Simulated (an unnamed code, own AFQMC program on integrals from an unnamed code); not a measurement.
# SnH₄ (singlet): quantum Monte Carlo beside coupled cluster at distance Sn1–H5 = 1.828 Å, def2-SVP, part 2 of 2

unnamed code, Gaussian basis, and an in-house AFQMC program on its integrals; all values are calculated; def2-SVP, frozen cores. Earlier steps stand in the parts before.

## 10. Phaseless AFQMC, CISD trial on RHF

It reads the integrals that the CCSD(T) run on this determinant wrote.

Command:

```console
> afqmc ham --method phaseless --trial cisd --walkers 70 --populations 1 --least-time 40 --time-step 0.005 --steps-per-block 50 --equilibration-blocks 28 --max-blocks 300 --target-error 0.00034 --factor-cut 1e-05 --seed 4254 --release-times 0.24,0.51,0.99,1.62,2.4 --release-step 0.03 --release-every 4 --taylor-order 6
```

Log:

```text
orbitals 37  electrons 4 4  factors 312 of 546
reference energy -215.62977184 Eh
CCSD correlation -0.13148278 Eh in 8 cycles, weight of the determinant in the CISD state 0.9179
energy of the start -215.761255 Eh
 block  time / (1/Eh)  mean weight  energy / Eh
     1     0.250  0.9984  -215.760058
     2     0.500  1.0004  -215.760318
     3     0.750  0.9991  -215.760903
     4     1.000  0.9995  -215.761623
     5     1.250  1.0003  -215.761945
     6     1.500  1.0009  -215.762345
     7     1.750  1.0016  -215.761955
     8     2.000  1.0005  -215.761431
     9     2.250  0.9995  -215.761427
    10     2.500  1.0006  -215.762244
    13     3.250  1.0004  -215.764254
    17     4.250  1.0002  -215.763976
    21     5.250  0.9997  -215.764764
    25     6.250  1.0015  -215.764201
    29     7.250  1.0004  -215.766220
    33     8.250  1.0001  -215.763374
    37     9.250  0.9990  -215.765550
    41    10.250  0.9995  -215.764133
    45    11.250  0.9994  -215.763965
    49    12.250  1.0004  -215.765652
    53    13.250  1.0005  -215.762728
    57    14.250  1.0002  -215.763351
    61    15.250  1.0002  -215.766655
    65    16.250  1.0018  -215.763071
    69    17.250  0.9993  -215.762539
    73    18.250  0.9997  -215.762652
    77    19.250  1.0003  -215.763536
    81    20.250  1.0013  -215.764601
    85    21.250  0.9997  -215.765668
    89    22.250  0.9985  -215.764499
    93    23.250  1.0006  -215.763311
    97    24.250  0.9993  -215.763336
   101    25.250  0.9996  -215.765136
   105    26.250  1.0000  -215.763137
   109    27.250  1.0006  -215.765120
   113    28.250  0.9998  -215.763481
   117    29.250  0.9987  -215.763370
   121    30.250  1.0008  -215.763165
   125    31.250  1.0008  -215.763306
   129    32.250  1.0011  -215.762060
   133    33.250  0.9986  -215.763310
   137    34.250  0.9997  -215.762395
   141    35.250  1.0002  -215.765603
   145    36.250  0.9996  -215.764838
   149    37.250  0.9997  -215.765807
   153    38.250  1.0017  -215.763160
   157    39.250  1.0000  -215.764182
   161    40.250  0.9998  -215.764255
   165    41.250  1.0015  -215.763996
   169    42.250  1.0018  -215.763754
   173    43.250  1.0009  -215.765302
   177    44.250  1.0017  -215.765604
   181    45.250  1.0010  -215.763445
   185    46.250  1.0003  -215.764175
blocks merged  error / Eh  count
     1  0.000081  160
     2  0.000101  80
     4  0.000119  40
     8  0.000141  20
    16  0.000157  10
released: time / (1/Eh)  energy / Eh  error  mean overlap
  0.24  -215.764046  0.000163  0.9999
  0.51  -215.764045  0.000121  0.9993
  0.99  -215.764015  0.000134  1.0097
  1.62  -215.764040  0.000134  1.0107
  2.40  -215.764082  0.000183  1.0139
energy -215.764037 +/- 0.000141 Eh
```

Energy -5871.2386 ± 0.0038 eV. Caveats: constraint bias not in the error.

## 11. Phaseless AFQMC, single-determinant trial on RHF

It reads the integrals that the CCSD(T) run on this determinant wrote.

Command:

```console
> afqmc ham --method phaseless --trial hf --walkers 140 --populations 1 --least-time 40 --time-step 0.005 --steps-per-block 20 --equilibration-blocks 112 --max-blocks 600 --target-error 0.00102 --factor-cut 1e-05 --seed 1590 --taylor-order 6
```

Log:

```text
orbitals 37  electrons 4 4  factors 312 of 546
reference energy -215.62977184 Eh
CCSD correlation -0.13148278 Eh in 8 cycles, weight of the determinant in the CISD state 0.9179
energy of the start -215.629772 Eh
 block  time / (1/Eh)  mean weight  energy / Eh
     1     0.100  1.0001  -215.652193
     2     0.200  1.0021  -215.669549
     3     0.300  1.0011  -215.682376
     4     0.400  1.0015  -215.694814
     5     0.500  1.0009  -215.703585
     6     0.600  0.9999  -215.713390
     7     0.700  1.0011  -215.717386
     8     0.800  0.9991  -215.720698
     9     0.900  0.9998  -215.722588
    10     1.000  0.9997  -215.727382
    13     1.300  0.9986  -215.745977
    25     2.500  1.0006  -215.759850
    37     3.700  1.0010  -215.751069
    49     4.900  0.9987  -215.769460
    61     6.100  1.0005  -215.763560
    73     7.300  0.9997  -215.766258
    85     8.500  1.0000  -215.762530
    97     9.700  1.0003  -215.776179
   109    10.900  0.9998  -215.759445
   121    12.100  1.0005  -215.771587
   133    13.300  0.9993  -215.768892
   145    14.500  1.0018  -215.762018
   157    15.700  1.0006  -215.772982
   169    16.900  1.0001  -215.763173
   181    18.100  0.9992  -215.770144
   193    19.300  0.9997  -215.758055
   205    20.500  1.0008  -215.765825
   217    21.700  0.9998  -215.755019
   229    22.900  1.0004  -215.755751
   241    24.100  0.9999  -215.763522
   253    25.300  1.0000  -215.759620
   265    26.500  0.9994  -215.757187
   277    27.700  1.0003  -215.764040
   289    28.900  1.0000  -215.769424
   301    30.100  0.9999  -215.768483
   313    31.300  1.0001  -215.770785
   325    32.500  0.9988  -215.761088
   337    33.700  0.9993  -215.769604
   349    34.900  1.0007  -215.765941
   361    36.100  1.0012  -215.760052
   373    37.300  0.9994  -215.768228
   385    38.500  0.9999  -215.765056
   397    39.700  1.0002  -215.766248
   409    40.900  0.9989  -215.771043
   421    42.100  0.9996  -215.752259
   433    43.300  1.0013  -215.748642
   445    44.500  1.0016  -215.766402
   457    45.700  1.0007  -215.770738
   469    46.900  1.0007  -215.766999
   481    48.100  0.9988  -215.774006
   493    49.300  1.0003  -215.754160
   505    50.500  0.9998  -215.763880
blocks merged  error / Eh  count
     1  0.000323  400
     2  0.000429  200
     4  0.000548  100
     8  0.000642  50
    16  0.000723  25
    32  0.001027  12
energy -215.763976 +/- 0.000723 Eh
```

Hardware: 1 thread of Intel Xeon 6975P-C (Granite Rapids), shared host.

Energy -5871.2369 ± 0.0197 eV. Caveats: constraint bias not in the error. The error still grows with block length (0.0175 to 0.0280 eV), so the bar may be too small.

## 12. Free-projection AFQMC, CISD trial on RHF

It reads the integrals that the CCSD(T) run on this determinant wrote.

Command:

```console
> afqmc ham --method free --trial cisd --walkers 70 --time-step 0.03 --max-blocks 80 --target-error 0.00034 --factor-cut 1e-05 --seed 8704 --times 0,0.3,0.6,1.2,1.8,2.4,3.6,4.8,6 --taylor-order 8
```

Log:

```text
orbitals 37  electrons 4 4  factors 312 of 546
reference energy -215.62977184 Eh
CCSD correlation -0.13148278 Eh in 8 cycles, weight of the determinant in the CISD state 0.9179
repeat  energy at the last time / Eh  error
    10  -215.764375  0.000470
    20  -215.763834  0.000339
    30  -215.764047  0.000270
time / (1/Eh)  energy / Eh  error  mean overlap
  0.00  -215.761258  0.000120  1.0900
  0.30  -215.762420  0.000122  1.0914
  0.60  -215.763187  0.000115  1.0882
  1.20  -215.763743  0.000140  1.1132
  1.80  -215.763714  0.000156  1.1393
  2.40  -215.763841  0.000169  1.1572
  3.60  -215.763948  0.000171  1.1642
  4.80  -215.763942  0.000242  1.2481
  6.00  -215.764012  0.000258  1.2847
energy -215.764012 +/- 0.000258 Eh
```

Energy -5871.2379 ± 0.0070 eV. Caveats: remainder of the start not in the error.

## 13. Free-projection AFQMC, CISD trial on RHF (settings varied)

It reads the integrals that the CCSD(T) run on this determinant wrote.

Command:

```console
> afqmc ham --method free --trial cisd --walkers 20 --time-step 0.08 --max-blocks 120 --target-error 0.00068 --factor-cut 1e-05 --seed 571 --times 0.0,0.48,0.96,2.0,3.04,4.0 --taylor-order 4
```

Log:

```text
orbitals 37  electrons 4 4  factors 312 of 546
reference energy -215.62977184 Eh
CCSD correlation -0.13148278 Eh in 8 cycles, weight of the determinant in the CISD state 0.9179
repeat  energy at the last time / Eh  error
    10  -215.762973  0.000628
    20  -215.763238  0.000435
    30  -215.763584  0.000443
time / (1/Eh)  energy / Eh  error  mean overlap
  0.00  -215.760921  0.000174  1.0858
  0.48  -215.762667  0.000215  1.0969
  0.96  -215.763505  0.000283  1.0839
  2.00  -215.764689  0.000298  1.0048
  3.04  -215.764821  0.000480  0.9486
  4.00  -215.763562  0.000424  0.9899
energy -215.763562 +/- 0.000424 Eh
```

Hardware: 1 thread of Intel Xeon 6975P-C (Granite Rapids), shared host.

Energy -5871.2256 ± 0.0115 eV. The run doesn't count as converged. Caveats: remainder of the start not in the error; start not forgotten.

## 14. Free-projection AFQMC, first-order trial on RHF (settings varied)

It reads the integrals that the CCSD(T) run on this determinant wrote.

Command:

```console
> afqmc ham --method free --trial mp1 --walkers 50 --time-step 0.1 --max-blocks 30 --target-error 0.00068 --factor-cut 1e-06 --seed 115 --times 0,1,2,3 --taylor-order 4
```

Log:

```text
orbitals 37  electrons 4 4  factors 357 of 546
reference energy -215.62977184 Eh
CCSD correlation -0.13148277 Eh in 8 cycles, weight of the determinant in the CISD state 0.9179
repeat  energy at the last time / Eh  error
    10  -215.763560  0.001485
    20  -215.763499  0.000853
    30  -215.763442  0.000764
time / (1/Eh)  energy / Eh  error  mean overlap
  0.00  -215.761095  0.000522  1.0636
  1.00  -215.763200  0.000511  1.0743
  2.00  -215.762589  0.000466  1.0866
  3.00  -215.763442  0.000764  1.0761
energy -215.763442 +/- 0.000764 Eh
```

Energy -5871.2224 ± 0.0208 eV. Caveats: remainder of the start not in the error.

## 15. UHF

Input file in.yaml:

```yaml
crystal:
  periodic: [false, false, false]
  atoms:
    - {symbol: Sn, position_ang: [-0.000592, 0.000591, 0.000584]}
    - {symbol: H, position_ang: [0.978183, 0.987759, 0.985712]}
    - {symbol: H, position_ang: [-0.989566, -0.979276, 0.982809]}
    - {symbol: H, position_ang: [-0.978984, 0.980803, -0.991843]}
    - {symbol: H, position_ang: [1.060057, -1.058899, -1.045404]}
basis:
  gaussian: {orbitals: def2-SVP}
magnetization: {spin_polarized: true, initial_magnetization: 0}
hamiltonian: {xc: hf}
output: {orbitals: {seedname: orbitals}}
```

Command:

```console
> dft run in.yaml --threads 1 --pin off --events-out ev --progress --plain --max-ram 1382MiB
```

Log:

```text
Functional definition: HF
  name "HF"
  cite "Fock, Z. Phys. 61, 126 (1930) doi:10.1007/BF01340294"
  parent pbe
  exchange = exact_x
  correlation = 0
546 factors; integrals over basis functions are off by at most 4.6e-4 eV
mean field evaluation 1: about -5867.1315 eV, gradient 6.1e0 eV
mean field evaluation 2: about -5867.1581 eV, gradient 6.2e0 eV
mean field evaluation 4: about -5867.5844 eV, gradient 5.2e-1 eV
mean field evaluation 8: about -5867.5850 eV, gradient 2.6e-4 eV
mean field -5867.58500755 eV, -215.6297718355 hartree, gradient 1.8e-5 eV, S^2 0.000000; 0 other end points of the search recorded, 0 dependent functions left out
reference -5867.58500755 eV, -215.6297718355 hartree; 13, 13 occupied and 33, 33 virtual orbitals, 546 factors
Total energy: -5867.58500755 eV, -215.6297718355 hartree
```

It took 0.27 s on 1 thread of Intel Xeon 6975P-C (Granite Rapids), shared host.

From the report: ⟨S²⟩ of the determinant 0.000 (pure singlet: 0.00).

## 16. All levels side by side

On the RHF determinant, counted from CCSDT(Q) (a yardstick, not exact):

```csv
level,energy (eV),from CCSDT(Q) (kcal/mol),statistical error (kcal/mol)
HF,-5867.5850,+84.28,
MP2,-5870.3606,+20.28,
CCSD,-5871.1628,+1.78,
CCSD(T),-5871.2219,+0.42,
CCSDT(Q),-5871.2399,0.00,
"Phaseless AFQMC, CISD trial, step 0.005, 70 walkers",-5871.2386,+0.03,0.09
"Phaseless AFQMC, single-determinant trial, step 0.005, 140 walkers",-5871.2369,+0.07,0.45
"Free-projection AFQMC, CISD trial, step 0.03, 70 walkers",-5871.2379,+0.05,0.16
```

The functionals' totals stand on their own zeros and serve differences with other points: PBE -5894.883 eV; r2SCAN -5897.423 eV; PBE0 -5895.368 eV; B3LYP -5897.549 eV; wB97M-V -5893.444 eV; B2PLYP -5887.295 eV.

## 17. Summary of results

What follows sums up all 2 parts.

| quantity | value |
| --- | --- |
| CCSD(T) on RHF from CCSDT(Q) | +0.42 kcal/mol |
| Phaseless AFQMC, CISD trial on RHF from CCSDT(Q) | +0.03 ± 0.09 kcal/mol |
| Phaseless AFQMC, single-determinant trial on RHF from CCSDT(Q) | +0.07 ± 0.45 kcal/mol |
| Free-projection AFQMC, CISD trial on RHF from CCSDT(Q) | +0.05 ± 0.16 kcal/mol |

What this shows: On RHF the phaseless walk with the CISD trial lies +0.03 kcal/mol from CCSDT(Q), within three error bars. Free projection has no constraint; at the last time it gives +0.05 ± 0.16 kcal/mol. Error bars are statistical and leave out the constraint, the time step and what remains of the start. Sn carries a core potential, and spin-orbit coupling is left out.
